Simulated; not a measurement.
# InP: a line through a two-coordinate scan, part 2 of 2

How does the energy of InP (P6_3mc, No. 186; 4 atoms in the cell) vary with lattice constant a (and b), at lattice constant c = 6.867 Å?

DFT LDA, scalar-relativistic, plane waves, PAW.

## (8) The run at (4.248 Å, 6.867 Å)

Contents of input.yaml:

```yaml
crystal:
  lattice:
    - [4.248, 0.0, 0.0]
    - [-2.124, 3.6788759153, 0.0]
    - [0.0, 0.0, 6.8669]
  atoms:
    - { symbol: In, position: [0.6666666667, 0.3333333333, 0.5003281231] }
    - { symbol: In, position: [0.3333333333, 0.6666666667, 0.0003281231] }
    - { symbol: P, position: [0.6666666667, 0.3333333333, 0.8746728769] }
    - { symbol: P, position: [0.3333333333, 0.6666666667, 0.3746728769] }
basis:
  ecutwfc: 420
kpoints:
  mp_grid: { grid: [9, 9, 4] }
hamiltonian:
  xc: lda
  pseudopotentials: { kind: paw, paw: { folder: soft_1 } }
scf:
  occupations: { method: gaussian, width: 0.05 }
output:
  forces: true
  stress: true
  eigenvalues: true
```

Launch:

```sh
> dft run input.yaml --threads 1 --pin off --max-ram 2048MiB --backend cpu --events-out ev --progress --plain --runs-dir out
```

Standard output, shortened:

```text
Warning: <dir> the record states the generating functional pbe (its physics header spells it `PBE`), which answers neither for hamiltonian.xc's functional nor for the lda family's — results may be inconsistent (PPs are generated against a specific XC)
[...]
Warning: RAYON_NUM_THREADS=1 ignored (pool sized by the plan → 1); use --threads N
[...]
Pseudopotentials: kind: paw
Pseudopotential: In, paw, valence charge 13, recommended cutoff 420 eV (normal), <dir>
Pseudopotential: P, paw, valence charge 5, recommended cutoff 420 eV (normal), <dir>
Functional definition: SPW92
[...]
Crystal: 4 atoms, lattice volume = 107.315 Å³
Basis set: ecut = 420 eV, 2093 PW (Γ)
Bands: 22, of which v1, the nominal top of the filled ones, is band 18 counted from 1 (17 counted from 0)
Symmetry: 12 space group operations
Space group: P63mc (ITA 186), of the structure as read, at distance tolerance 4.8e-5 Å
k-points: 36 of 324 (time reversal used)
[...]
SCF iter   1: F=—  HF=-12367.496963 eV  |F-HF|=—  |Δ(HF+E_count)|=         —  Δρ=2.98e-2  dr2=1.44e0  ethr=3.10e-3  ⟨swp⟩=7.0  Hψ=4189  notcnv=0
[...]
SCF iter   7: F=-12367.041686 eV  HF=-12367.041686 eV  |F-HF|=2.53e-8  |Δ(HF+E_count)|=   9.59e-7  Δρ=7.31e-6  dr2=8.20e-8  ethr=2.78e-10  ⟨swp⟩=9.2  Hψ=4290  notcnv=0
[...]
SCF converged after 7 iterations
Free energy (F): -12367.041686 eV
[...]
E sigma→0 (E₀):  -12367.041684 eV
Entropy (-TS):   -0.000005 eV (-0.001 meV/atom)
Fermi energy:    6.128905 eV
[...]
--- Forces (eV/Å), atoms counted from 1 ---
  atom   1  In    -0.00000000     0.00000000    -0.12493787
  atom   2  In     0.00000000    -0.00000000    -0.12493787
  atom   3  P     -0.00000000     0.00000000     0.12493512
  atom   4  P      0.00000000    -0.00000000     0.12493512
[...]
--- Stress (GPa, compression-positive) ---
       -5.407062       0.000000      -0.000000
        0.000000      -5.407062       0.000000
       -0.000000       0.000000      -3.566996
  P = ⅓ Tr σ = -4.7937 GPa (-47.937 kbar)
--- Band table (eV; the first three rows and the last of 36) ---
  k-point 0: bands = ["-8.1757", "-8.0769", "-8.0624", "-8.0624", "-8.0428", "-8.0428", "-7.9605", "-7.9605", "-7.9310", "-7.9310", "-5.1559", "-3.5328", "0.4446", "5.0139", "5.0139", "5.9446", "6.0253", "6.0253", "6.2246", "6.8507", "9.7860", "9.7860"]
[...]
```

It took 6 s on 1 thread of AMD EPYC 7R43 (Zen 3), shared host; peak memory 0.38 GiB.

That is 36 meV/atom from the zero.

## (9) Grid point (4.316 Å, 6.867 Å)

Edit input.yaml of step 8 so:

```diff
@@ -2,4 +2,4 @@
   lattice:
-    - [4.248, 0.0, 0.0]
-    - [-2.124, 3.6788759153, 0.0]
+    - [4.3165, 0.0, 0.0]
+    - [-2.15825, 3.7381986554, 0.0]
     - [0.0, 0.0, 6.8669]
@@ -23 +23,5 @@
   eigenvalues: true
+  write_density: true
+  write_potential: true
+  elf: true
+  volumetric_format: npy
```

Launch:

```sh
> dft run input.yaml --threads 1 --pin off --max-ram 2048MiB --backend cpu --events-out ev --progress --plain --runs-dir out
```

Standard output, shortened:

```text
Warning: <dir> the record states the generating functional pbe (its physics header spells it `PBE`), which answers neither for hamiltonian.xc's functional nor for the lda family's — results may be inconsistent (PPs are generated against a specific XC)
[...]
Warning: RAYON_NUM_THREADS=1 ignored (pool sized by the plan → 1); use --threads N
[...]
[... 4 set-up lines as earlier in the session ...]
[...]
Crystal: 4 atoms, lattice volume = 110.804 Å³
Basis set: ecut = 420 eV, 2189 PW (Γ)
Bands: 22, of which v1, the nominal top of the filled ones, is band 18 counted from 1 (17 counted from 0)
[... 2 set-up lines as earlier in the session ...]
k-points: 36 of 324 (time reversal used)
[...]
SCF iter   1: F=—  HF=-12367.335909 eV  |F-HF|=—  |Δ(HF+E_count)|=         —  Δρ=2.87e-2  dr2=1.38e0  ethr=3.10e-3  ⟨swp⟩=6.9  Hψ=4190  notcnv=0
[...]
SCF iter   8: F=-12366.903435 eV  HF=-12366.903435 eV  |F-HF|=6.86e-10  |Δ(HF+E_count)|=   4.51e-8  Δρ=1.22e-6  dr2=2.43e-9  ethr=2.26e-10  ⟨swp⟩=7.7  Hψ=5035  notcnv=0
[...]
SCF converged after 8 iterations
Free energy (F): -12366.903435 eV
[...]
E sigma→0 (E₀):  -12366.903324 eV
Entropy (-TS):   -0.000222 eV (-0.055 meV/atom)
Fermi energy:    5.673653 eV
[...]
--- Forces (eV/Å), atoms counted from 1 ---
  atom   1  In     0.00000000    -0.00000000    -0.20999252
  atom   2  In     0.00000000     0.00000000    -0.20999252
  atom   3  P     -0.00000000    -0.00000000     0.20999437
  atom   4  P     -0.00000000     0.00000000     0.20999437
[...]
--- Stress (GPa, compression-positive) ---
       -7.206351       0.000000      -0.000000
        0.000000      -7.206351       0.000000
       -0.000000       0.000000      -3.843123
  P = ⅓ Tr σ = -6.0853 GPa (-60.853 kbar)
--- Band table (eV; the first three rows and the last of 36) ---
  k-point 0: bands = ["-8.4978", "-8.4062", "-8.3844", "-8.3844", "-8.3657", "-8.3657", "-8.2967", "-8.2967", "-8.2685", "-8.2685", "-5.3335", "-3.7411", "0.2017", "4.6307", "4.6307", "5.5861", "5.6469", "5.6469", "5.6775", "6.3141", "9.3467", "9.3467"]
[...]
```

It took 10 s on 1 thread of AMD EPYC 7R43 (Zen 3), shared host; peak memory 0.38 GiB.

Density in a lattice plane of the grid's cell (edges 4.32 and 6.87 Å, at 0.333 of the third edge), which holds In and P.

Ten even steps from '0' (0.02 e/Å³) to '9' (9.76 e/Å³):
```
0000000000000000
0000000000000000
0000000000000000
0000000000000000
0000000000000000
0000000000000000
0000000000000000
0000000001221000
0000000014674200
0000000025996300
0000000014674200
0000000001221000
0000000000000000
0000000000000000
0000000000000000
0000000000000000
0000000000000000
0000000000000000
0000000000000000
0000000000000000
```
Columns run along the first of these edges and rows up along the second, over one cell in 16 and 20 even steps from the bottom left corner. Atoms in the plane (fractional): In at (0.67, 0.50), P at (0.67, 0.87).

ELF in the same plane.

Values, 12 rows by 8 columns:
```
0.52 0.22 0.27 0.69 0.84 0.11 0.36 0.85
0.50 0.17 0.23 0.65 0.77 0.12 0.31 0.78
0.26 0.05 0.09 0.41 0.77 0.88 0.86 0.67
0.12 0.03 0.04 0.19 0.35 0.35 0.35 0.32
0.20 0.14 0.16 0.22 0.25 0.13 0.17 0.24
0.33 0.46 0.44 0.27 0.21 0.01 0.03 0.25
0.52 0.64 0.63 0.39 0.24 0.13 0.18 0.23
0.50 0.58 0.57 0.43 0.24 0.24 0.23 0.27
0.26 0.40 0.37 0.21 0.10 0.09 0.09 0.12
0.12 0.21 0.19 0.09 0.04 0.04 0.04 0.05
0.20 0.22 0.21 0.21 0.33 0.42 0.40 0.27
0.33 0.22 0.23 0.47 0.78 0.76 0.78 0.72
```
Columns run along the first of these edges and rows up along the second, over one cell in 8 and 12 even steps from the bottom left corner. Atoms in the plane (fractional): In at (0.67, 0.50), P at (0.67, 0.87).

Both are smooth fields of the valence electrons: close to the nuclei they are not physical.

Maxima of ELF outside the ion cores: 0.90 in the shell around P, 0.8 Å from P; 0.90 on the P–In line, 0.9 Å from P.

On the map this point reads 71 meV/atom.

## (10) Changing settings: xc r2scan, occupations.width 0.005, preconditioner none, ecutwfc left out

Contents of input.yaml:

```yaml
crystal:
  lattice:
    - [4.3165, 0.0, 0.0]
    - [-2.15825, 3.7381986554, 0.0]
    - [0.0, 0.0, 6.8669]
  atoms:
    - { symbol: In, position: [0.6666666667, 0.3333333333, 0.5003281231] }
    - { symbol: In, position: [0.3333333333, 0.6666666667, 0.0003281231] }
    - { symbol: P, position: [0.6666666667, 0.3333333333, 0.8746728769] }
    - { symbol: P, position: [0.3333333333, 0.6666666667, 0.3746728769] }
kpoints:
  mp_grid: { grid: [9, 9, 4] }
hamiltonian:
  xc: r2scan
  pseudopotentials: { kind: paw, paw: { folder: soft_1 } }
scf:
  occupations: { method: gaussian, width: 0.005 }
  mixing: { preconditioner: none }
output:
  forces: true
  eigenvalues: true
  stress: true
```

Launch:

```sh
> dft run input.yaml --threads 1 --pin off --max-ram 2048MiB --backend cpu --events-out ev --progress --plain --runs-dir out
```

Standard output, shortened:

```text
Warning: RAYON_NUM_THREADS=1 ignored (pool sized by the plan → 1); use --threads N
[...]
[... 1 set-up line as earlier in the session ...]
Pseudopotential: In, paw, valence charge 13, recommended cutoff 500 eV (meta_gga), <dir>
Pseudopotential: P, paw, valence charge 5, recommended cutoff 500 eV (meta_gga), <dir>
Functional definition: r2SCAN
[...]
Crystal: 4 atoms, lattice volume = 110.804 Å³
Basis set: ecut = 500 eV, 2815 PW (Γ), exchange–correlation on 128×128×216 points (64 copies of the dense FFT grid, shifted against one another)
Bands: 22, of which v1, the nominal top of the filled ones, is band 18 counted from 1 (17 counted from 0)
[... 2 set-up lines as earlier in the session ...]
k-points: 36 of 324 (time reversal used)
[...]
SCF iter   1: F=—  HF=-12743.596494 eV  |F-HF|=—  |Δ(HF+E_count)|=         —  Δρ=3.30e-2  dr2=1.54e0  dr2_τ=3.52e-2  ethr=3.10e-3  ⟨swp⟩=7.1  Hψ=4218  notcnv=0
[...]
SCF iter   7: F=-12743.449496 eV  HF=-12743.449496 eV  |F-HF|=8.08e-9  |Δ(HF+E_count)|=   2.77e-7  Δρ=3.96e-6  dr2=1.46e-8  dr2_τ=9.63e-10  ethr=2.78e-10  ⟨swp⟩=7.2  Hψ=3999  notcnv=0
[...]
SCF converged after 7 iterations
Free energy (F): -12743.449496 eV
[...]
E sigma→0 (E₀):  -12743.449496 eV
Fermi energy:    6.065666 eV
[...]
--- Forces (eV/Å), atoms counted from 1 ---
  atom   1  In     0.00000000    -0.00000000    -0.23447992
  atom   2  In     0.00000000     0.00000000    -0.23447992
  atom   3  P     -0.00000000    -0.00000000     0.23445556
  atom   4  P     -0.00000000     0.00000000     0.23445556
[...]
--- Stress (GPa, compression-positive) ---
       -5.292065       0.000000      -0.000000
        0.000000      -5.292065       0.000000
       -0.000000       0.000000      -1.596502
  P = ⅓ Tr σ = -4.0602 GPa (-40.602 kbar)
--- Band table (eV; the first three rows and the last of 36) ---
[... band rows left out ...]
[...]
```

Run time: 17 s. Hardware: 1 thread of AMD EPYC 7R43 (Zen 3), shared host; peak memory 0.61 GiB.

```tsv
run	ending	energy change	pressure (GPa)	gap (eV)	force (eV/Å)	cycles	time
step 9	converged	-	-6.1	0.03	0.21	8	10 s
variant	converged	not comparable	-4.1	0.69	0.23	7	17 s
```

A change of functional puts the total energy on another scale; the pressure goes from -6.1 to -4.1 GPa, the gap on the mesh goes from 0.03 to 0.69 eV and the largest force goes from 0.21 to 0.23 eV/Å. The smearing and cutoff changed too.

## (11) The line in numbers

This closing draws on all 2 parts.

```
lattice constant a (and b) (Å)  step  energy (meV/atom)  slope (meV/atom per Å)  pressure (GPa)  band gap on the k-mesh (eV)  largest force on an atom (eV/Å)
                         3.905     3                 85                    −884             8.1                         0.77                             0.83
                         3.974     4                 36                    −533             4.4                         0.72                             0.55
                         4.042     5                 10                    −232             1.4                         0.64                             0.32
                         4.111     6                3.6                      25            −1.1                         0.51                             0.13
                         4.179     7                 13                     243            −3.1                         0.36                             0.01
                         4.248     8                 36                     426            −4.8                         0.20                             0.12
                         4.316     9                 71                     577            −6.1                         0.03                             0.21
```

Energies count from the relaxed crystal. Slopes come from the forces (and the stress, where the cell changes), not from differences of energies.

```tsv
run	outcome
step 10, run with xc r2scan, occupations.width 0.005, preconditioner none, ecutwfc left out (against step 9)	converged; the pressure goes from -6.1 to -4.1 GPa; the gap on the mesh goes from 0.03 to 0.69 eV
```

What this shows: The lowest point of the line is at 4.111 Å, 3.6 meV/atom from the zero. A fit to energies and slopes at the lowest point and its two neighbours puts the minimum at 4.1038 Å, with a curvature of about 3500 meV/atom per Å². The highest point computed, at 3.905 Å, lies 81 meV/atom above the lowest. This is one cut through a surface in two coordinates; the map's lowest point lies off it. The gap on the mesh closes on part of the grid.

The gaps are Kohn-Sham values of a semilocal functional, not quasiparticle or optical gaps. Such gaps usually fall short of the measured ones.
